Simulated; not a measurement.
Molecular dynamics of Rb$_{7}$Pt$_{4}$Cl$_{24}$, charge -1

The input (input.yaml):

```yaml
crystal:
  lattice:
    - [9.884, 0.0, 0.0]
    - [0.0, 9.884, 0.0]
    - [0.0, 0.0, 9.884]
  atoms:
    - { symbol: Rb, position: [0.24142605, 0.23861409, 0.28596068] }
    - { symbol: Rb, position: [0.79051237, 0.74392602, 0.73561641] }
    - { symbol: Pt, position: [0.02231281, 0.01301868, 0.00240191] }
    - { symbol: Cl, position: [0.23207915, 0.48539482, 0.45249246] }
    - { symbol: Cl, position: [0.51791177, 0.22129647, 0.47006389] }
    - { symbol: Cl, position: [0.75022489, 0.47709439, 0.52186382] }
    - { symbol: Cl, position: [0.48518837, 0.73959816, 0.44676043] }
    - { symbol: Cl, position: [0.54853359, 0.50658869, 0.24323213] }
    - { symbol: Cl, position: [0.45417018, 0.50379728, 0.77532613] }
    - { symbol: Rb, position: [0.770251, 0.7699624, 0.22098278] }
    - { symbol: Rb, position: [0.27452217, 0.2549468, 0.72297968] }
    - { symbol: Pt, position: [0.49885147, 0.52363925, 0.01781082] }
    - { symbol: Cl, position: [0.7125169, -0.00110917, 0.46723426] }
    - { symbol: Cl, position: [0.01003147, 0.72167412, 0.46266712] }
    - { symbol: Cl, position: [0.2350628, 0.01887214, 0.52235838] }
    - { symbol: Cl, position: [-0.05437606, 0.24121132, 0.49571605] }
    - { symbol: Cl, position: [-0.04147402, 0.03273939, 0.21911255] }
    - { symbol: Cl, position: [-0.00312935, -0.04155836, 0.73778591] }
    - { symbol: Rb, position: [0.79338082, 0.24794737, 0.7897335] }
    - { symbol: Pt, position: [0.47683783, -0.02529953, 0.46131544] }
    - { symbol: Cl, position: [0.74079774, 0.47513508, -0.02068681] }
    - { symbol: Cl, position: [0.04828122, 0.24953323, -0.03886345] }
    - { symbol: Cl, position: [0.27441183, 0.55365213, 0.1056223] }
    - { symbol: Cl, position: [0.02360513, 0.77108287, 0.06570887] }
    - { symbol: Cl, position: [-0.00314141, 0.52494881, 0.73924467] }
    - { symbol: Cl, position: [-0.02599679, 0.45044437, 0.25548425] }
    - { symbol: Rb, position: [0.2374414, 0.76169876, 0.85930318] }
    - { symbol: Rb, position: [0.70442258, 0.24216308, 0.23977846] }
    - { symbol: Pt, position: [-0.01701691, 0.48953099, 0.49979021] }
    - { symbol: Cl, position: [0.25421304, 0.00475113, 0.01975937] }
    - { symbol: Cl, position: [0.54782249, 0.74542307, -0.00514616] }
    - { symbol: Cl, position: [0.78298427, -0.00257575, -0.02060365] }
    - { symbol: Cl, position: [0.48103936, 0.28934199, -0.01340357] }
    - { symbol: Cl, position: [0.52381804, 0.00368638, 0.71157891] }
    - { symbol: Cl, position: [0.46069213, 0.00176132, 0.23790565] }
total_charge: -1
basis:
  ecutwfc: 420.0
kpoints:
  mp_grid: { grid: [1, 1, 1] }
hamiltonian:
  xc: pbe
  dispersion: d3bj
scf:
  occupations: { method: fermi_dirac, width: 0.05 }
  lower_state_search: "off"
md:
  timestep: 3.0
  n_steps: 300
  ensemble: nvt_nose_hoover
  temperature: 1920.0
  initial_velocities: maxwell_boltzmann
  seed: 305470
  nose_hoover: { tau: 100.0, chain_length: 3 }
```

Command:

```bash
$ dft run input.yaml --threads 2 --pin off --max-ram 5120MiB --backend cpu --events-out ev --progress --plain --runs-dir out
```

It goes on from the last frame of an earlier run, with new velocities.

Output, in part (step lines):

```
md step     0: t =     0.00 fs  T =  1920.0 K  F+E_penalty+E_count = -98909.58800838 eV  E_kin = 8.438093 eV  conserved = -98901.14991565 eV  (11 SCF iters)
[... lines left out ...]
```

The steps, from the saved trajectory:

| time (fs) | T (K) | potential energy less start (eV) | conserved less start (meV/atom) |
| --- | --- | --- | --- |
| 0 | 1920 | 0.000 | 0.00 |
| 30 | 1564 | 1.602 | 0.14 |
| 60 | 1350 | 2.774 | 0.10 |
| 90 | 1778 | 1.496 | 0.05 |
| 120 | 2099 | 1.107 | 0.20 |
| 150 | 1935 | 2.532 | 0.25 |
| 180 | 1831 | 3.397 | 0.19 |
| 210 | 2002 | 2.948 | 0.22 |
| 240 | 2239 | 2.041 | 0.07 |
| 270 | 1515 | 5.185 | 0.28 |
| 300 | 1863 | 3.815 | 0.22 |
| 330 | 2382 | 1.755 | 0.23 |
| 360 | 2091 | 2.864 | 0.34 |
| 390 | 2185 | 2.056 | 0.12 |
| 420 | 1712 | 3.620 | 0.24 |
| 450 | 1884 | 2.520 | 0.12 |
| 480 | 1913 | 2.005 | 0.21 |
| 510 | 1764 | 2.214 | 0.17 |
| 540 | 1496 | 2.978 | 0.30 |
| 570 | 1845 | 1.011 | 0.03 |
| 600 | 1508 | 1.885 | 0.18 |
| 630 | 1494 | 1.251 | 0.07 |
| 660 | 1350 | 1.332 | 0.07 |
| 690 | 1387 | 0.882 | 0.04 |
| 720 | 1510 | 0.345 | 0.04 |
| 750 | 1536 | 0.545 | 0.12 |
| 780 | 1637 | 0.722 | 0.11 |
| 810 | 1723 | 1.278 | 0.03 |
| 840 | 1578 | 2.760 | 0.12 |
| 870 | 1742 | 2.724 | 0.13 |
| 900 | 2070 | 1.811 | 0.06 |

The run went to its last step. The conserved energy stayed within 0.41 meV per atom of its start (net change 0.064 meV per atom), so the integration is sound. The mean temperature of the second half is 15 % below the set value. A run of 0.9 ps of so small a system gives no equilibrium averages. Limits of this set-up: coarse k mesh, a small cell, in which the defect meets its images, a typed lattice constant that wasn't relaxed here, charged cell in a uniform background, uncorrected.

Mean squared displacements from the first frame to the last, about the centre of mass: Rb 0.97 Å², Pt 0.21 Å², Cl 0.50 Å².

Last frame:

```xyz
35
Lattice="9.8840 0.0000 0.0000 0.0000 9.8840 0.0000 0.0000 0.0000 9.8840" Properties=species:S:1:pos:R:3
Rb 2.990 2.314 2.651
Rb 7.478 7.078 8.037
Pt -0.031 -0.001 -0.263
Cl 2.270 5.054 4.658
Cl 5.117 2.550 4.822
Cl 7.344 5.188 4.684
Cl 5.611 7.712 5.593
Cl 4.862 4.855 2.448
Cl 4.747 4.901 7.712
Rb 7.077 7.093 1.975
Rb 2.306 3.046 7.101
Pt 4.858 4.795 0.132
Cl 7.124 0.528 5.401
Cl -0.156 7.508 4.628
Cl 2.323 -0.140 4.529
Cl -0.244 2.812 4.868
Cl 0.214 -0.042 1.956
Cl -0.535 -0.328 7.386
Rb 7.420 2.947 7.432
Pt 5.019 0.046 5.055
Cl 7.437 4.149 0.416
Cl 0.135 2.259 0.171
Cl 2.378 4.990 0.558
Cl 0.572 7.683 0.047
Cl 0.048 5.411 7.504
Cl -0.353 4.981 2.629
Rb 2.779 6.990 6.738
Rb 7.236 2.141 2.934
Pt -0.079 5.145 4.869
Cl 2.476 -0.006 -0.478
Cl 4.799 7.158 0.265
Cl 7.592 -0.046 -0.016
Cl 4.865 2.361 0.024
Cl 4.937 0.496 7.422
Cl 5.627 -0.279 2.817
```

Time of the run: 26 min on 2 threads of Intel(R) Xeon(R) CPU @ 2.80GHz (Skylake/Cascade Lake), on a shared host, peak memory 1.1 GiB.
